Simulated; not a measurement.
# InSe: a In vacancy, part 2 of 4

What does a In vacancy do to the electrons of InSe (P-6m2 host)? The defect is relaxed in a supercell and its densities are compared with the perfect crystal's.

DFT PBE, scalar-relativistic, plane waves, PAW. Earlier steps stand in the parts before.

### Step 3. Relaxing the defect cell

Atoms within 3.2 Å of the site are nudged at random by about 0.03 Å, and the nearest get small starting moments, so that symmetry and spin can break.

The input, input.yaml:

```yaml
crystal:
  lattice:
    - [8.094659, 0.0, 0.0]
    - [-4.047329, 7.01018, 0.0]
    - [0.0, 0.0, 18.052065]
  atoms:
    - { symbol: In, position: [0.0, 0.5, 0.577394] }
    - { symbol: In, position: [0.5, 0.0, 0.577394] }
    - { symbol: In, position: [0.5, 0.5, 0.577394] }
    - { symbol: In, position: [0.0016530512, -0.0039438005, 0.4235688441], spin: 0.5 }
    - { symbol: In, position: [0.0, 0.5, 0.422606] }
    - { symbol: In, position: [0.5, 0.0, 0.422606] }
    - { symbol: In, position: [0.5, 0.5, 0.422606] }
    - { symbol: In, position: [0.166667, 0.333333, 0.92261] }
    - { symbol: In, position: [0.166667, 0.833333, 0.92261] }
    - { symbol: In, position: [0.666667, 0.333333, 0.92261] }
    - { symbol: In, position: [0.666667, 0.833333, 0.92261] }
    - { symbol: In, position: [0.166667, 0.333333, 0.07739] }
    - { symbol: In, position: [0.166667, 0.833333, 0.07739] }
    - { symbol: In, position: [0.666667, 0.333333, 0.07739] }
    - { symbol: In, position: [0.666667, 0.833333, 0.07739] }
    - { symbol: Se, position: [0.333333, 0.166667, 0.853] }
    - { symbol: Se, position: [0.333333, 0.666667, 0.853] }
    - { symbol: Se, position: [0.833333, 0.166667, 0.853] }
    - { symbol: Se, position: [0.833333, 0.666667, 0.853] }
    - { symbol: Se, position: [0.333333, 0.166667, 0.147] }
    - { symbol: Se, position: [0.333333, 0.666667, 0.147] }
    - { symbol: Se, position: [0.833333, 0.166667, 0.147] }
    - { symbol: Se, position: [0.833333, 0.666667, 0.147] }
    - { symbol: Se, position: [0.1683313905, 0.3301277188, 0.6491003247], spin: 0.5 }
    - { symbol: Se, position: [0.1617972891, 0.8280843802, 0.6492975065], spin: 0.5 }
    - { symbol: Se, position: [0.666667, 0.333333, 0.647016] }
    - { symbol: Se, position: [0.6670857297, 0.830250225, 0.6483716432], spin: 0.5 }
    - { symbol: Se, position: [0.166667, 0.333333, 0.352984] }
    - { symbol: Se, position: [0.166667, 0.833333, 0.352984] }
    - { symbol: Se, position: [0.666667, 0.333333, 0.352984] }
    - { symbol: Se, position: [0.666667, 0.833333, 0.352984] }
magnetization:
  spin_polarized: true
basis:
  ecutwfc: 420
  fft_grid_basis: typed
kpoints:
  mp_grid: { grid: [3, 3, 1] }
hamiltonian:
  xc: pbe
  pseudopotentials: { kind: paw }
scf:
  occupations: { method: gaussian, width: 0.05 }
output:
  forces: true
  stress: false
  eigenvalues: false
  bader: false
  write_density: false
  volumetric_format: npy
  populations: true
relax:
  adjacent_minimum: "off"
  max_steps: 30
  f_tol: 0.05
```

Started as:

```
$ dft run input.yaml --threads 4 --pin off --max-ram 10240MiB --backend cpu --events-out ev --progress --plain --runs-dir out
```

Output:

```text
settings of this run that can trade accuracy for cost: output.eigenvalues: false. Do not mix this run's numbers with those of runs without the same settings; the input reference describes each key
Warning: RAYON_NUM_THREADS=4 ignored (pool sized by the plan → 4); use --threads N
Engine: dft, x86_64-unknown-linux-gnu
Pseudopotentials: kind: paw
Pseudopotential: In, paw, valence charge 13, recommended cutoff 420 eV (normal), In.paw
Pseudopotential: Se, paw, valence charge 16, recommended cutoff 420 eV (normal), Se.paw
Functional definition: PBE
  parameter kappa = 0.804
  parameter beta = 0.06672455060314922
  exchange = pbe_x(kappa = kappa, mu = beta*pi^2/3)
  correlation = pbe_c(beta = beta)
Crystal: 31 atoms, lattice volume = 1024.365 Å³
Basis set: ecut = 420 eV, 20083 PW (Γ), exchange–correlation on 120×120×250 points (8 copies of the dense FFT grid, shifted against one another)
Bands: 272, of which v1, the nominal top of the filled ones, is band 226 counted from 1 (225 counted from 0)
Symmetry: 1 space group operations
Space group: P1 (ITA 1), of the structure as read, at distance tolerance 1.0e-4 Å
Magnetic group: BNS 1.1 (UNI 1), of the structure as read, at distance tolerance 1.0e-4 Å
k-points: 5 of 9 (time reversal used)
Non-local potential: In, projectors of the file, l = 0: 2, l = 1: 2, l = 2: 2, l = 3: 2
Non-local potential: Se, projectors of the file, l = 0: 2, l = 1: 2, l = 2: 3, l = 3: 1
PAW form: soft (Blöchl's): semilocal exchange-correlation on the pseudo side does not see the compensation charge
PAW one-centre angular grid: In, 590 points (default); XC on 64 Gauss nodes
PAW one-centre angular grid: Se, 590 points (default); XC on 64 Gauss nodes
Starting moments: Σ|m| = 2 μB on 4 of 31 sites
Initial wavefunctions: pseudopotential atomic-orbital guess
Functional: x = pbe(κ = 0.804, μ = 0.2195149727645171), c = pbe(β = 0.06672455060314922)
SCF iter   1: F=—  HF=-171490.297002 eV  |F-HF|=—  |Δ(HF+E_count)|=         —  Δρ=2.01e-2 (↑2.01e-2 ↓1.63e-2)  dr2=2.20e1  dr2_m=1.22e0  M=0.733 μB ∫|m|=0.877 μB  β_m=0.30  ethr=3.10e-3  ⟨swp⟩=6.0  Hψ=10592  notcnv=0  defer=2
preconditioner: auto → Resta (q_TF=auto, 2.380 Å⁻¹)  ε∞=3.1  [insulator: Δε(μ)=0.113 eV  Ē_g=13.767 eV  σ=0.050 eV  W_gap=0.68  n_scr=222 (ndim 8)  ℏωp=19.8 eV  f_vac=0.128  D(μ)=4.67/eV (n_scr^D=10)  ε∞_Penn≈3.1]
spin=Collinear: Resta preconditioning applied to the charge; magnetization (m = ρ↑ − ρ↓) channel mixes plain (no charge-response kernel on spin).
SCF iter   2: F=—  HF=-171487.165665 eV  |F-HF|=—  |Δ(HF+E_count)|=    3.13e0  Δρ=1.42e-2 (↑1.42e-2 ↓1.14e-2)  dr2=5.54e0  dr2_m=6.07e-1  M=0.770 μB ∫|m|=0.908 μB  β_m=0.30  ethr=3.10e-3  ⟨swp⟩=2.2  Hψ=3231  notcnv=0  defer=394
SCF iter   3: F=—  HF=-171486.161438 eV  |F-HF|=—  |Δ(HF+E_count)|=    1.00e0  Δρ=8.53e-3 (↑8.53e-3 ↓7.00e-3)  dr2=9.13e-1  dr2_m=3.01e-1  M=0.778 μB ∫|m|=0.937 μB  β_m=0.30  ethr=1.23e-3  ⟨swp⟩=4.8  Hψ=4856  notcnv=0  defer=389
SCF iter   4: F=—  HF=-171486.012567 eV  |F-HF|=—  |Δ(HF+E_count)|=   1.49e-1  Δρ=4.32e-3 (↑4.32e-3 ↓4.04e-3)  dr2=9.47e-2  dr2_m=1.50e-1  M=0.792 μB ∫|m|=0.972 μB  β_m=0.30  ethr=2.02e-4  ⟨swp⟩=3.0  Hψ=3137  notcnv=0  defer=392
SCF iter   5: F=—  HF=-171486.029587 eV  |F-HF|=—  |Δ(HF+E_count)|=   1.70e-2  Δρ=2.94e-3 (↑2.85e-3 ↓2.94e-3)  dr2=2.14e-2  dr2_m=7.52e-2  M=0.823 μB ∫|m|=1.003 μB  β_m=0.30  ethr=2.10e-5  ⟨swp⟩=2.0  Hψ=2762  notcnv=0  defer=392
SCF iter   6: F=—  HF=-171486.042426 eV  |F-HF|=—  |Δ(HF+E_count)|=   1.28e-2  Δρ=2.12e-3 (↑2.03e-3 ↓2.12e-3)  dr2=7.18e-3  dr2_m=3.86e-2  M=0.861 μB ∫|m|=1.060 μB  β_m=0.30  ethr=4.74e-6  ⟨swp⟩=2.0  Hψ=3069  notcnv=0  defer=392
SCF iter   7: F=—  HF=-171486.052270 eV  |F-HF|=—  |Δ(HF+E_count)|=   9.84e-3  Δρ=1.54e-3 (↑1.46e-3 ↓1.54e-3)  dr2=2.35e-3  dr2_m=2.06e-2  M=0.909 μB ∫|m|=1.121 μB  β_m=0.30  ethr=1.59e-6  ⟨swp⟩=2.4  Hψ=3671  notcnv=0  defer=392
Mixer restart at iter 7: flushing history
spin-set hold released at iteration 7 (site moments contracting): the magnetisation degrees of freedom join the quasi-Newton model from the next iteration; the mixer history was flushed
SCF iter   8: F=—  HF=-171486.056874 eV  |F-HF|=—  |Δ(HF+E_count)|=   4.60e-3  Δρ=1.16e-3 (↑1.10e-3 ↓1.16e-3)  dr2=1.37e-3  dr2_m=1.17e-2  M=0.954 μB ∫|m|=1.181 μB  β_m=0.65  ethr=5.21e-7  ⟨swp⟩=2.4  Hψ=3156  notcnv=0  defer=388
SCF iter   9: F=—  HF=-171486.069882 eV  |F-HF|=—  |Δ(HF+E_count)|=   1.30e-2  Δρ=4.95e-4 (↑1.69e-4 ↓4.95e-4)  dr2=1.76e-2  dr2_m=8.69e-4  M=1.080 μB ∫|m|=1.371 μB  β_m=0.68  ethr=3.05e-7  ⟨swp⟩=3.0  Hψ=4281  notcnv=0  defer=388
SCF iter  10: F=—  HF=-171486.069434 eV  |F-HF|=—  |Δ(HF+E_count)|=   4.47e-4  Δρ=1.64e-4 (↑1.64e-4 ↓1.50e-4)  dr2=1.09e-3  dr2_m=1.89e-4  M=1.045 μB ∫|m|=1.353 μB  β_m=0.76  ethr=3.05e-7  ⟨swp⟩=2.4  Hψ=3514  notcnv=0  defer=388
SCF iter  11: F=—  HF=-171486.069997 eV  |F-HF|=—  |Δ(HF+E_count)|=   5.63e-4  Δρ=7.27e-5 (↑7.13e-5 ↓7.27e-5)  dr2=1.38e-4  dr2_m=3.64e-5  M=1.051 μB ∫|m|=1.385 μB  β_m=0.72  ethr=2.41e-7  ⟨swp⟩=2.6  Hψ=3806  notcnv=0  defer=370
SCF iter  12: F=—  HF=-171486.070097 eV  |F-HF|=—  |Δ(HF+E_count)|=   9.97e-5  Δρ=3.88e-5 (↑3.54e-5 ↓3.88e-5)  dr2=3.08e-5  dr2_m=1.06e-5  M=1.051 μB ∫|m|=1.398 μB  β_m=0.78  ethr=1.39e-8  ⟨swp⟩=2.0  Hψ=9512  notcnv=0
SCF iter  13: F=—  HF=-171486.070145 eV  |F-HF|=—  |Δ(HF+E_count)|=   4.86e-5  Δρ=2.41e-5 (↑1.99e-5 ↓2.41e-5)  dr2=1.87e-5  dr2_m=3.17e-6  M=1.051 μB ∫|m|=1.408 μB  β_m=0.73  ethr=6.83e-9  ⟨swp⟩=3.2  Hψ=6660  notcnv=0
SCF iter  14: F=—  HF=-171486.070158 eV  |F-HF|=—  |Δ(HF+E_count)|=   1.23e-5  Δρ=1.16e-5 (↑9.71e-6 ↓1.16e-5)  dr2=1.95e-6  dr2_m=9.21e-7  M=1.050 μB ∫|m|=1.414 μB  β_m=0.77  ethr=4.15e-9  ⟨swp⟩=3.0  Hψ=6621  notcnv=0
SCF iter  15: F=-171486.070163 eV  HF=-171486.070162 eV  |F-HF|=2.81e-7  |Δ(HF+E_count)|=   4.61e-6  Δρ=5.73e-6 (↑4.27e-6 ↓5.73e-6)  dr2=3.55e-7  dr2_m=2.21e-7  M=1.050 μB ∫|m|=1.417 μB  ethr=4.33e-10  ⟨swp⟩=3.0  Hψ=6564  notcnv=0
SCF 1 converged in 15 iterations: F = -171486.070163 eV  dr2 = 3.55e-7
relax step   1: F+E_penalty+E_count = -171486.07016256 eV  Δ(F+E_penalty+E_count) = +0.000e0 eV  max|allowed force component| = 6.274e-1 eV/Å  Δτ_max = 0.0000 Å  (15 SCF iters, dr2 threshold 6.25e-5 eV, accepted)
[... from here on, the SCF cycles and remarks between the steps are left out ...]
relax step   2: F+E_penalty+E_count = -171486.38263352 eV  Δ(F+E_penalty+E_count) = -3.125e-1 eV  max|allowed force component| = 4.543e-1 eV/Å  Δτ_max = 0.1949 Å  (10 SCF iters, dr2 threshold 2.46e-5 eV, accepted)
relax step   3: F+E_penalty+E_count = -171486.56372531 eV  Δ(F+E_penalty+E_count) = -1.811e-1 eV  max|allowed force component| = 2.918e-1 eV/Å  Δτ_max = 0.1868 Å  (10 SCF iters, dr2 threshold 1.29e-5 eV, accepted)
relax step   4: F+E_penalty+E_count = -171486.62994050 eV  Δ(F+E_penalty+E_count) = -6.622e-2 eV  max|allowed force component| = 3.278e-1 eV/Å  Δτ_max = 0.1961 Å  (19 SCF iters, dr2 threshold 3.51e-5 eV, accepted)
relax step   5: F+E_penalty+E_count = -171486.66847850 eV  Δ(F+E_penalty+E_count) = -3.854e-2 eV  max|allowed force component| = 2.276e-1 eV/Å  Δτ_max = 0.1090 Å  (12 SCF iters, dr2 threshold 4.43e-5 eV, accepted)
relax step   6: F+E_penalty+E_count = -171486.69413050 eV  Δ(F+E_penalty+E_count) = -2.565e-2 eV  max|allowed force component| = 1.626e-1 eV/Å  Δτ_max = 0.1416 Å  (18 SCF iters, dr2 threshold 2.50e-5 eV, accepted)
relax step   7: F+E_penalty+E_count = -171486.72074252 eV  Δ(F+E_penalty+E_count) = -2.661e-2 eV  max|allowed force component| = 2.536e-1 eV/Å  Δτ_max = 0.1811 Å  (20 SCF iters, dr2 threshold 1.27e-5 eV, accepted)
relax step   8: F+E_penalty+E_count = -171486.76669984 eV  Δ(F+E_penalty+E_count) = -4.596e-2 eV  max|allowed force component| = 2.322e-1 eV/Å  Δτ_max = 0.1972 Å  (22 SCF iters, dr2 threshold 3.28e-5 eV, accepted)
relax step   9: F+E_penalty+E_count = -171486.81154245 eV  Δ(F+E_penalty+E_count) = -4.484e-2 eV  max|allowed force component| = 2.034e-1 eV/Å  Δτ_max = 0.1966 Å  (14 SCF iters, dr2 threshold 4.52e-5 eV, accepted)
relax step  10: F+E_penalty+E_count = -171486.87546838 eV  Δ(F+E_penalty+E_count) = -6.393e-2 eV  max|allowed force component| = 3.354e-1 eV/Å  Δτ_max = 0.1958 Å  (12 SCF iters, dr2 threshold 3.18e-5 eV, accepted)
relax step  11: F+E_penalty+E_count = -171487.02239632 eV  Δ(F+E_penalty+E_count) = -1.469e-1 eV  max|allowed force component| = 5.902e-1 eV/Å  Δτ_max = 0.1963 Å  (13 SCF iters, dr2 threshold 8.63e-5 eV, accepted)
relax step  12: F+E_penalty+E_count = -171487.20966296 eV  Δ(F+E_penalty+E_count) = -1.873e-1 eV  max|allowed force component| = 6.583e-1 eV/Å  Δτ_max = 0.1942 Å  (17 SCF iters, dr2 threshold 1.00e-4 eV, accepted)
relax step  13: F+E_penalty+E_count = -171487.34191996 eV  Δ(F+E_penalty+E_count) = -1.323e-1 eV  max|allowed force component| = 2.548e-1 eV/Å  Δτ_max = 0.1948 Å  (16 SCF iters, dr2 threshold 1.00e-4 eV, accepted)
relax step  14: F+E_penalty+E_count = -171487.34960631 eV  Δ(F+E_penalty+E_count) = -7.686e-3 eV  max|allowed force component| = 3.010e-1 eV/Å  Δτ_max = 0.1941 Å  (19 SCF iters, dr2 threshold 9.72e-6 eV, accepted)
relax step  15: F+E_penalty+E_count = -171487.38435297 eV  Δ(F+E_penalty+E_count) = -3.475e-2 eV  max|allowed force component| = 9.469e-2 eV/Å  Δτ_max = 0.2000 Å  (14 SCF iters, dr2 threshold 1.36e-5 eV, accepted)
SCF iter   1: F=—  HF=-171487.385731 eV  |F-HF|=—  |Δ(HF+E_count)|=         —  Δρ=2.24e-3 (↑2.24e-3 ↓1.08e-3)  dr2=2.38e-2  dr2_m=1.98e-2  M=-0.748 μB ∫|m|=0.826 μB  β_m=0.30  ethr=4.81e-5  ⟨swp⟩=3.5  Hψ=5460  notcnv=0  defer=400
preconditioner: auto → none  [metal: Δε(μ)=0.050 eV  Ē_g=13.690 eV  σ=0.050 eV  W_gap=0.49  n_scr=222 (ndim 8)  ℏωp=19.8 eV  f_vac=0.170  D(μ)=7.24/eV (n_scr^D=24)]
SCF iter   2: F=—  HF=-171487.386072 eV  |F-HF|=—  |Δ(HF+E_count)|=   3.40e-4  Δρ=1.55e-3 (↑1.55e-3 ↓7.84e-4)  dr2=2.33e-2  dr2_m=1.04e-2  M=-0.684 μB ∫|m|=0.763 μB  β_m=0.42  ethr=5.28e-6  ⟨swp⟩=2.0  Hψ=4675  notcnv=0  defer=400
SCF iter   3: F=—  HF=-171487.401091 eV  |F-HF|=—  |Δ(HF+E_count)|=   1.50e-2  Δρ=1.18e-3 (↑1.18e-3 ↓6.69e-4)  dr2=1.76e-1  dr2_m=4.73e-3  M=-0.810 μB ∫|m|=0.885 μB  β_m=0.19  ethr=5.17e-6  ⟨swp⟩=2.6  Hψ=4205  notcnv=0  defer=400  recentre
SCF iter   4: F=—  HF=-171487.387137 eV  |F-HF|=—  |Δ(HF+E_count)|=   1.40e-2  Δρ=7.34e-4 (↑7.34e-4 ↓4.50e-4)  dr2=2.07e-3  dr2_m=2.87e-3  M=-0.731 μB ∫|m|=0.807 μB  β_m=0.25  ethr=5.17e-6  ⟨swp⟩=2.0  Hψ=2829  notcnv=0  defer=400
Step cancelled. What follows is not a result of the run: it is the report of the last solve that finished, which converged after 14 SCF iterations.
Magnetization: -0.7430 μB (225.1285 up, 225.8715 down)
Absolute magnetization: 0.7968 μB (∫|ρ↑−ρ↓|, with the PAW one-centre terms)
Spin contamination: 0.0053 ħ² per cell (⟨S²⟩ above its minimum at these occupations)
Per-site moments (μB) at R_I (Å): [(-0.0019275649601775894, 1.0631896701403647), (-0.0004882748646449685, 1.0738269908598894), (-0.0026434693710573392, 1.0640836307055725), (-0.0005178624593347624, 1.096879386116372), (-0.006546822453368896, 1.0983044517840286), (-0.0053186637571124434, 1.1079515279314378), (-0.007777385271767536, 1.0999483966491328), (-0.0005944174223880772, 1.101045361079644), (-0.0004695922074012717, 1.0999861098310306), (-0.00039645375290318094, 1.0997699114331938), (-0.0006343205617437037, 1.1004490071423076), (-0.0008826614568692775, 1.1013530625997032), (-0.0005890539670593783, 1.1020550048468118), (-0.00032605379856593417, 1.1025605011283757), (-0.0007960742585382971, 1.1017941750996172), (-0.0022948697541416326, 1.1010100723863436), (-0.007945788900243105, 1.1006563488632424), (-0.002732100641979, 1.1006763626548197), (-0.003930947914678114, 1.0997699114331938), (-0.004041441773484585, 1.101485443570496), (-0.0027481161329027007, 1.1013530625997032), (-0.004078838110364574, 1.101681671058206), (-0.0030616392465413933, 1.102104391326428), (-0.04003408143308892, 1.1081262513635597), (-0.14663049961528465, 1.0631896701403647), (-0.011288621913066196, 1.1019812379631784), (-0.13933593706777403, 1.0640836307055725), (-0.00777595031835287, 1.096879386116372), (-0.012226480731227172, 1.0971130891614598), (-0.024737628674773852, 1.099926679239446), (-0.013121714651822084, 1.0982387411706178)]
Free energy (F): -171487.384353 eV
Harris-Foulkes:  -171487.384353 eV  (|F-HF|=4.48e-9)
Internal energy: -171487.374599 eV  (E = F + TS)
E sigma→0 (E₀):  -171487.379476 eV
Entropy (-TS):   -0.009754 eV (-0.315 meV/atom)
Fermi energy:    5.517626 eV
--- Per-component energies (eV) ---
  E_band       = -7882.157832
  E_kinetic    = 5524.002965
  E_local      = -67645.598411  (includes V_loc(G=0)·N_el)
  E_nonlocal   = -4022.026436
  E_hartree    = 31180.196077
  E_xc         = -4886.343420
  E_vxc        = -3045.411109  (∫ρ·V_xc dr)
  E_paw        = -92908.365706  (= ΣΔE_a)
  E_vpaw       = -1053.509139  (= ΣTr[D̂ρ^β])
  E_aug_tail   = -0.009224  (compensation charges beyond the density's cutoff)
  E_ewald      = -38729.230444
  E_smearing   = -0.009754  (= −TS)
  E_closure    = -0.000000  (closes the sum)
  Σ components = -171487.384353   (vs F -171487.384353, Δ=0.00e0)
--- Forces (eV/Å), atoms counted from 1 ---
  atom   1  In    -0.00011587    -0.03798845    -0.05159151
  atom   2  In    -0.01919903     0.03545966    -0.03896765
  atom   3  In     0.00131762    -0.04107556    -0.09468984
  atom   4  In    -0.00590297     0.04416440    -0.03596680
  atom   5  In     0.02220279    -0.03387299     0.01443696
  atom   6  In     0.01922759     0.00033956     0.02013638
  atom   7  In    -0.01389854    -0.01541888     0.00962211
  atom   8  In     0.00374976     0.01513085     0.00682122
  atom   9  In     0.01234264    -0.01094097     0.00756358
  atom  10  In    -0.00530124     0.00297261     0.01632538
  atom  11  In    -0.00919834    -0.01074314    -0.00185833
  atom  12  In    -0.00248579    -0.02212379     0.00680720
  atom  13  In    -0.01226056     0.01419651    -0.00088938
  atom  14  In     0.00276129    -0.00844343     0.01680621
  atom  15  In     0.01045383     0.01496893    -0.00088451
  atom  16  Se    -0.00300113    -0.00751960     0.00064131
  atom  17  Se    -0.00059724     0.00375977    -0.01492394
  atom  18  Se     0.00503419    -0.00316098     0.00470748
  atom  19  Se     0.00241704     0.01121328     0.00147407
  atom  20  Se     0.00998774     0.00865145    -0.00459040
  atom  21  Se     0.00201701    -0.00122073    -0.00768371
  atom  22  Se    -0.00985301     0.00412717    -0.00762351
  atom  23  Se    -0.00304792    -0.01351203    -0.01046682
  atom  24  Se    -0.01341298    -0.03728242     0.03306436
  atom  25  Se    -0.02919901     0.06157020     0.04169562
  atom  26  Se     0.00516378    -0.06909221     0.04575573
  atom  27  Se     0.00760815     0.08231362     0.05384749
  atom  28  Se     0.01494867     0.01705999    -0.00406456
  atom  29  Se    -0.00945437     0.00939489    -0.00096772
  atom  30  Se    -0.02109756    -0.01103760    -0.01306154
  atom  31  Se     0.03879836    -0.00190405     0.00856675
  max |Σ_I F_I| component: 4.16e-5 eV/Å
End of that report.
Error: SIGTERM received: cancelled by the caller after 4 completed SCF iterations
```

Run time: 65 min. Hardware: 4 threads of Intel Xeon at 2.50GHz (Skylake/Cascade Lake), shared host.

```csv
step,energy from step 1 (eV),largest force component (eV/Å)
1,0.000,0.627
2,-0.312,0.454
3,-0.494,0.292
4,-0.560,0.328
5,-0.598,0.228
6,-0.624,0.163
7,-0.651,0.254
8,-0.697,0.232
9,-0.741,0.203
10,-0.805,0.335
11,-0.952,0.590
12,-1.139,0.658
13,-1.272,0.255
14,-1.279,0.301
15,-1.314,0.095
```

The walk ended before the forces met the tolerance; the lowest geometry on it is used below, as a partly relaxed defect.

(Part 2 of 4 ends here.)
